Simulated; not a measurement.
# Ionisation energy and size from S⁺ to Co⁺

Aim: how ionisation energy and size change along these elements, and how far this level of theory lands from NIST. Each species and its ion are run in their NIST ground configurations.

The numbers are computed with a radial shooting solver on a logarithmic mesh, Libxc functionals (scalar-relativistic Kohn-Sham, BLYP, spin-polarised, spherical densities, finite nucleus; open shells are filled with parallel spins first), except any that are marked as measured or tabulated.

## 1. What is computed

- species: S⁺, Cl⁺, Ar⁺, K⁺, Ca⁺, Sc⁺, Ti⁺, V⁺, Cr⁺, Mn⁺, Fe⁺, Co⁺
- runs: 24, each species and its next ion

## 2. S⁺, [Ne] 3s2 3p3

Settings of this run:

```text
Z 16
configuration [Ne] 3s2 3p3
relativity scalar-relativistic
functional b88,lyp
spin polarised
nucleus finite rms 3.2611 fm
c 137.035999084
```

## 3. S²⁺, [Ne] 3s2 3p2

Settings, as their differences from step 2:

```diff
@@ -1,3 +1,3 @@
 Z 16
-configuration [Ne] 3s2 3p3
+configuration [Ne] 3s2 3p2
 relativity scalar-relativistic
```

## 4. Cl⁺, [Ne] 3s2 3p4

Settings of this run:

```text
Z 17
configuration [Ne] 3s2 3p4
relativity scalar-relativistic
functional b88,lyp
spin polarised
nucleus finite rms 3.3654 fm
c 137.035999084
```

## 5. Cl²⁺, [Ne] 3s2 3p3

Settings, as their differences from step 4:

```diff
@@ -1,3 +1,3 @@
 Z 17
-configuration [Ne] 3s2 3p4
+configuration [Ne] 3s2 3p3
 relativity scalar-relativistic
```

## 6. Ar⁺, [Ne] 3s2 3p5

Settings of this run:

```text
Z 18
configuration [Ne] 3s2 3p5
relativity scalar-relativistic
functional b88,lyp
spin polarised
nucleus finite rms 3.4274 fm
c 137.035999084
```

## 7. Ar²⁺, [Ne] 3s2 3p4

Settings, as their differences from step 6:

```diff
@@ -1,3 +1,3 @@
 Z 18
-configuration [Ne] 3s2 3p5
+configuration [Ne] 3s2 3p4
 relativity scalar-relativistic
```

## 8. K⁺, [Ar]

Settings of this run:

```text
Z 19
configuration [Ar]
relativity scalar-relativistic
functional b88,lyp
spin polarised
nucleus finite rms 3.4349 fm
c 137.035999084
```

## 9. K²⁺, [Ne] 3s2 3p5

Settings, as their differences from step 8:

```diff
@@ -1,3 +1,3 @@
 Z 19
-configuration [Ar]
+configuration [Ne] 3s2 3p5
 relativity scalar-relativistic
```

## 10. Ca⁺, [Ar] 4s1

Settings of this run:

```text
Z 20
configuration [Ar] 4s1
relativity scalar-relativistic
functional b88,lyp
spin polarised
nucleus finite rms 3.4776 fm
c 137.035999084
```

## 11. Ca²⁺, [Ar]

Settings, as their differences from step 10:

```diff
@@ -1,3 +1,3 @@
 Z 20
-configuration [Ar] 4s1
+configuration [Ar]
 relativity scalar-relativistic
```

## 12. Sc⁺, [Ar] 3d1 4s1

Settings of this run:

```text
Z 21
configuration [Ar] 3d1 4s1
relativity scalar-relativistic
functional b88,lyp
spin polarised
nucleus finite rms 3.5459 fm
c 137.035999084
```

## 13. Sc²⁺, [Ar] 3d1

Settings, as their differences from step 12:

```diff
@@ -1,3 +1,3 @@
 Z 21
-configuration [Ar] 3d1 4s1
+configuration [Ar] 3d1
 relativity scalar-relativistic
```

## 14. Ti⁺, [Ar] 3d2 4s1

Settings of this run:

```text
Z 22
configuration [Ar] 3d2 4s1
relativity scalar-relativistic
functional b88,lyp
spin polarised
nucleus finite rms 3.5921 fm
c 137.035999084
```

## 15. Ti²⁺, [Ar] 3d2

Settings, as their differences from step 14:

```diff
@@ -1,3 +1,3 @@
 Z 22
-configuration [Ar] 3d2 4s1
+configuration [Ar] 3d2
 relativity scalar-relativistic
```

## 16. V⁺, [Ar] 3d4

Settings of this run:

```text
Z 23
configuration [Ar] 3d4
relativity scalar-relativistic
functional b88,lyp
spin polarised
nucleus finite rms 3.6002 fm
c 137.035999084
```

## 17. V²⁺, [Ar] 3d3

Settings, as their differences from step 16:

```diff
@@ -1,3 +1,3 @@
 Z 23
-configuration [Ar] 3d4
+configuration [Ar] 3d3
 relativity scalar-relativistic
```

## 18. Cr⁺, [Ar] 3d5

Settings of this run:

```text
Z 24
configuration [Ar] 3d5
relativity scalar-relativistic
functional b88,lyp
spin polarised
nucleus finite rms 3.6452 fm
c 137.035999084
```

## 19. Cr²⁺, [Ar] 3d4

Settings, as their differences from step 18:

```diff
@@ -1,3 +1,3 @@
 Z 24
-configuration [Ar] 3d5
+configuration [Ar] 3d4
 relativity scalar-relativistic
```

## 20. Mn⁺, [Ar] 3d5 4s1

Settings of this run:

```text
Z 25
configuration [Ar] 3d5 4s1
relativity scalar-relativistic
functional b88,lyp
spin polarised
nucleus finite rms 3.7057 fm
c 137.035999084
```

## 21. Mn²⁺, [Ar] 3d5

Settings, as their differences from step 20:

```diff
@@ -1,3 +1,3 @@
 Z 25
-configuration [Ar] 3d5 4s1
+configuration [Ar] 3d5
 relativity scalar-relativistic
```

## 22. Fe⁺, [Ar] 3d6 4s1

Settings of this run:

```text
Z 26
configuration [Ar] 3d6 4s1
relativity scalar-relativistic
functional b88,lyp
spin polarised
nucleus finite rms 3.7377 fm
c 137.035999084
```

## 23. Fe²⁺, [Ar] 3d6

Settings, as their differences from step 22:

```diff
@@ -1,3 +1,3 @@
 Z 26
-configuration [Ar] 3d6 4s1
+configuration [Ar] 3d6
 relativity scalar-relativistic
```

## 24. Co⁺, [Ar] 3d8

Settings of this run:

```text
Z 27
configuration [Ar] 3d8
relativity scalar-relativistic
functional b88,lyp
spin polarised
nucleus finite rms 3.7875 fm
c 137.035999084
```

## 25. Co²⁺, [Ar] 3d7

Settings, as their differences from step 24:

```diff
@@ -1,3 +1,3 @@
 Z 27
-configuration [Ar] 3d8
+configuration [Ar] 3d7
 relativity scalar-relativistic
```

What does the calculation give? Wanted: for each run, species; configuration; Δ-SCF; NIST; −ε(HOMO); its level; widest level; its <r>.

The runs gave:

```
species  configuration  Δ-SCF (eV)      NIST (eV)  −ε(HOMO) (eV)  its level  widest level  its <r> (bohr)
     S⁺   [Ne] 3s2 3p3      23.066  23.338 (exp.)         17.575         3p            3p            1.87
    Cl⁺   [Ne] 3s2 3p4      23.676  23.814 (exp.)         18.121         3p            3p            1.73
    Ar⁺   [Ne] 3s2 3p5      27.574  27.630 (exp.)         21.419         3p            3p            1.56
     K⁺           [Ar]      31.482  31.625 (exp.)         24.741         3p            3p            1.43
    Ca⁺       [Ar] 4s1      12.111  11.872 (exp.)          9.273         4s            4s            3.55
    Sc⁺   [Ar] 3d1 4s1      13.174  12.800 (exp.)         10.135         4s            4s            3.30
    Ti⁺   [Ar] 3d2 4s1      14.051  13.576 (exp.)         10.819         4s            4s            3.12
     V⁺       [Ar] 3d4      15.667   14.63 (exp.)          9.701         3d            3d            1.52
    Cr⁺       [Ar] 3d5      17.075  16.486 (exp.)         10.733         3d            3d            1.38
    Mn⁺   [Ar] 3d5 4s1      16.196  15.640 (exp.)         12.461         4s            4s            2.74
    Fe⁺   [Ar] 3d6 4s1      16.827  16.199 (exp.)         12.938         4s            4s            2.65
    Co⁺       [Ar] 3d8      18.047  17.084 (exp.)         11.325         3d            3d            1.17
```

Reference values: NIST Atomic Spectra Database (exp. measured, semi-emp. semi-empirical, theory a theoretical value adopted there). By these runs, which need not match the measured order, K⁺ holds its electron most tightly (31.482 eV) and Ca⁺ least (12.111 eV); the widest outer orbital is the 4s of Ca⁺. The Δ-SCF values miss the measured or semi-empirical entries by +2.5 % in the signed mean; the largest miss is +7.1 % (V⁺). Open shells are spherical and high-spin; term and fine-structure splittings are not resolved.

**Sources of the measured values.**

NIST Atomic Spectra Database reports: ionisation energy of S⁺ 23.3379 eV; ionisation energy of Cl⁺ 23.8136 eV; ionisation energy of Ar⁺ 27.6297 eV; ionisation energy of K⁺ 31.625 eV; ionisation energy of Ca⁺ 11.8717 eV; ionisation energy of Sc⁺ 12.7998 eV; ionisation energy of Ti⁺ 13.5755 ± 0.0025 eV; ionisation energy of V⁺ 14.634 ± 0.007 eV.

Cost: 24 timed runs behind this took 0.18 to 0.25 s of wall time each (median 0.21 s), on one thread (processor not recorded).
